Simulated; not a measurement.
# LiPd7: one candidate structure

Aim: relax LiPd7 from this start, structure listed in a database for this formula (Fm-3m, No. 225), and see where it ends.

Method: DFT PBE, scalar-relativistic, plane waves, PAW.

## Step 1: The starting structure

Symmetry: Fm-3m, No. 225, cubic system. The conventional cell has a = 7.771 Å, b = 7.771 Å, c = 7.771 Å, α = 90.00°, β = 90.00°, γ = 90.00°. Li (site symmetry m-3m) is surrounded by 12 Pd at 2.75 Å. Around Pd (site symmetry m-3m) lie 12 Pd at 2.75 Å. Around Pd (site symmetry mmm) lie 2 Li at 2.75 Å and 10 Pd at 2.75 Å.

As a file:

```cif
data_structure
_symmetry_space_group_name_H-M 'Fm-3m'
_symmetry_Int_Tables_number 225
_cell_length_a 7.7714
_cell_length_b 7.7714
_cell_length_c 7.7714
_cell_angle_alpha 90.000
_cell_angle_beta 90.000
_cell_angle_gamma 90.000
_cell_volume 469.36
loop_
_atom_site_label
_atom_site_type_symbol
_atom_site_symmetry_multiplicity
_atom_site_Wyckoff_symbol
_atom_site_fract_x
_atom_site_fract_y
_atom_site_fract_z
_atom_site_occupancy
Li1 Li 4 a 0.00000 0.00000 0.00000 1
Pd1 Pd 4 b 0.50000 0.00000 0.00000 1
Pd2 Pd 24 d 0.25000 0.25000 0.00000 1
```

## Step 2: Quick check of gap, pressure and forces

File input.yaml:

```yaml
crystal:
  lattice:
    - [0.0, 3.88571957, 3.88571957]
    - [3.88571957, 0.0, 3.88571957]
    - [3.88571957, 3.88571957, 0.0]
  atoms:
    - { symbol: Li, position: [0.0, 0.0, 0.0] }
    - { symbol: Pd, position: [0.5, 0.5, 0.5] }
    - { symbol: Pd, position: [0.0, 0.0, 0.5] }
    - { symbol: Pd, position: [0.5, 0.0, 0.5] }
    - { symbol: Pd, position: [0.0, 0.5, 0.5] }
    - { symbol: Pd, position: [0.5, 0.5, 0.0] }
    - { symbol: Pd, position: [0.0, 0.5, 0.0] }
    - { symbol: Pd, position: [0.5, 0.0, 0.0] }
basis:
  ecutwfc: 420
kpoints:
  mp_grid: { grid: [4, 4, 4] }
hamiltonian:
  xc: pbe
scf:
  occupations: { method: gaussian, width: 0.1 }
  lower_state_search: "off"
output:
  forces: true
  stress: true
  eigenvalues: true
```

Run with:

```
$ dft run input.yaml --threads 1 --pin off --max-ram 2560MiB --backend cpu --events-out ev --progress --plain --runs-dir out
```

Standard output:

```text
[... 32 lines left out ...]
SCF 1 converged in 7 iterations: F = -49015.809781 eV  dr2 = 4.32e-8
SCF converged after 7 iterations
Free energy (F): -49015.809781 eV
Harris-Foulkes:  -49015.809781 eV  (|F-HF|=2.89e-8)
Internal energy: -49015.713581 eV  (E = F + TS)
E sigma→0 (E₀):  -49015.761681 eV
Entropy (-TS):   -0.096200 eV (-12.025 meV/atom)
Fermi energy:    17.629501 eV
--- Per-component energies (eV) ---
  E_band       = -1270.466925
  E_kinetic    = 3621.641101
  E_local      = -13977.724579  (includes V_loc(G=0)·N_el)
  E_nonlocal   = 1486.236582
  E_hartree    = 5708.216790
  E_xc         = -1192.882213
  E_vxc        = -1497.041288  (∫ρ·V_xc dr)
  E_paw        = -26273.214703  (= ΣΔE_a)
  E_vpaw       = -2320.026403  (= ΣTr[D̂ρ^β])
  E_aug_tail   = 0.001586  (compensation charges beyond the density's cutoff)
  E_ewald      = -18387.988144
  E_smearing   = -0.096200  (= −TS)
  E_closure    = -0.000000  (closes the sum)
  Σ components = -49015.809781   (vs F -49015.809781, Δ=0.00e0)
--- Forces (eV/Å), atoms counted from 1 ---
  atom   1  Li    -0.00000000     0.00000000     0.00000000
  atom   2  Pd     0.00000000    -0.00000000    -0.00000000
  atom   3  Pd     0.00000000    -0.00000000     0.00000000
  atom   4  Pd     0.00000000    -0.00000000    -0.00000000
  atom   5  Pd     0.00000000    -0.00000000    -0.00000000
  atom   6  Pd     0.00000000    -0.00000000    -0.00000000
  atom   7  Pd     0.00000000    -0.00000000     0.00000000
  atom   8  Pd     0.00000000    -0.00000000    -0.00000000
  max |Σ_I F_I| component: 7.29e-28 eV/Å
--- Stress (GPa, compression-positive) ---
        3.793818       0.000000       0.000000
        0.000000       3.793818       0.000000
       -0.000000       0.000000       3.793818
  P = ⅓ Tr σ = 3.7938 GPa (37.938 kbar)
--- Band table (eV; the first three rows and the last of 8) ---
  k-point 0: bands = ["-66.6495", "-66.4530", "-66.4182", "-66.4182", "-66.4182", "-66.3998", "-66.3998", "-32.4953", "-32.4953", "-32.4953", "-32.4342", "-32.2783", "-32.2783", "-32.2783", "-32.1764", "-32.1764", "-32.1764", "-32.1319", "-32.1319", "-32.1319", "-32.0741", "-32.0741", "-32.0143", "-32.0143", "-32.0143", "-31.9882", "-31.9882", "-31.9882", "-27.3652", "10.7592", "12.1774", "12.3257", "12.3257", "12.3257", "12.6861", "12.6861", "12.9536", "13.2295", "13.2295", "13.2295", "14.6897", "14.6897", "14.6897", "14.7592", "14.7592", "14.7592", "15.5676", "15.5676", "16.0211", "16.0211", "16.0211", "16.8485", "16.8485", "17.5343", "17.5343", "17.6264", "17.6371", "17.6371", "17.6371", "17.6907", "17.6907", "17.6907", "17.9483", "17.9483", "17.9483", "18.5437", "18.5437", "18.5437", "18.6464", "20.8574", "20.8574", "20.8574", "24.3906", "24.3906", "24.3906", "25.7310", "27.6534", "27.6534"]
  k-point 1: bands = ["-66.6488", "-66.4483", "-66.4237", "-66.4156", "-66.4156", "-66.4025", "-66.4025", "-32.4766", "-32.4766", "-32.4526", "-32.4002", "-32.2941", "-32.2492", "-32.2492", "-32.1943", "-32.1745", "-32.1745", "-32.1440", "-32.1440", "-32.1233", "-32.0927", "-32.0927", "-32.0604", "-32.0219", "-32.0219", "-32.0013", "-32.0013", "-31.9970", "-27.3648", "11.2747", "12.4269", "12.5991", "12.6235", "12.6235", "12.9898", "12.9898", "13.1811", "13.3097", "13.5442", "13.5442", "14.4661", "14.6568", "14.6568", "14.8744", "14.8744", "15.1109", "15.2534", "15.5915", "15.5915", "15.9570", "15.9570", "16.1783", "16.1783", "16.3429", "16.7367", "16.7367", "16.7830", "16.8770", "16.8770", "17.1686", "17.1837", "17.1837", "17.6612", "17.6619", "17.6619", "17.8188", "19.8297", "19.9754", "19.9754", "21.1575", "21.1575", "21.1716", "24.8032", "24.8032", "25.6718", "27.3040", "28.6351", "28.6351"]
  k-point 2: bands = ["-66.6481", "-66.4370", "-66.4358", "-66.4090", "-66.4090", "-66.4090", "-66.4090", "-32.4558", "-32.4558", "-32.3736", "-32.3605", "-32.3388", "-32.2091", "-32.1853", "-32.1853", "-32.1820", "-32.1820", "-32.1761", "-32.1761", "-32.1223", "-32.1198", "-32.1198", "-32.1133", "-32.0343", "-32.0343", "-32.0084", "-32.0084", "-32.0072", "-27.3643", "12.1200", "12.5606", "12.9246", "12.9246", "12.9869", "13.7389", "13.7389", "13.7418", "13.7993", "13.8159", "13.8782", "13.8782", "14.5266", "14.5266", "14.7513", "14.8572", "15.0321", "15.0321", "15.2097", "15.2699", "15.2699", "15.3330", "15.3330", "16.0059", "16.0059", "16.0416", "16.0639", "16.2788", "16.2788", "16.3714", "16.3714", "16.5739", "16.5739", "17.6498", "17.6498", "17.7086", "17.7478", "20.6911", "20.9739", "20.9739", "21.1465", "21.1465", "21.3308", "26.0289", "26.0289", "26.3735", "26.8487", "26.8487", "27.5540"]
  k-point 7: bands = ["-66.6476", "-66.4316", "-66.4316", "-66.4184", "-66.4176", "-66.4052", "-66.4052", "-32.4234", "-32.4013", "-32.4013", "-32.2949", "-32.2949", "-32.2635", "-32.2585", "-32.2257", "-32.1794", "-32.1629", "-32.1629", "-32.1340", "-32.1172", "-32.1168", "-32.1168", "-32.1116", "-32.0526", "-32.0455", "-32.0455", "-32.0432", "-32.0003", "-27.3640", "13.1739", "13.1739", "13.2150", "13.6031", "13.6188", "13.6188", "13.7587", "13.8013", "13.9238", "13.9238", "13.9442", "14.1229", "14.1984", "14.2565", "14.2565", "14.3666", "14.5858", "14.6360", "14.6360", "14.9032", "15.1128", "15.4910", "15.7802", "15.7802", "15.9935", "16.2016", "16.2016", "16.2065", "16.2128", "16.2890", "16.2890", "16.5574", "16.5574", "17.1497", "17.3107", "17.4921", "17.7017", "17.7017", "18.0677", "22.4567", "22.4567", "22.5809", "23.1131", "26.6210", "26.9904", "26.9904", "27.8520", "27.9256", "28.8411"]
```

Wall time 5 s (1 thread of Intel Xeon Platinum 8259CL at 2.50GHz (Skylake/Cascade Lake), shared host); peak memory 0.45 GiB.

Read-out: pressure 3.8 GPa, largest force 0.00 eV/Å, gap on this mesh none (metal). The gap decides the next run's mesh: 8×8×8 points.

(Continued in part 2 of 2.)
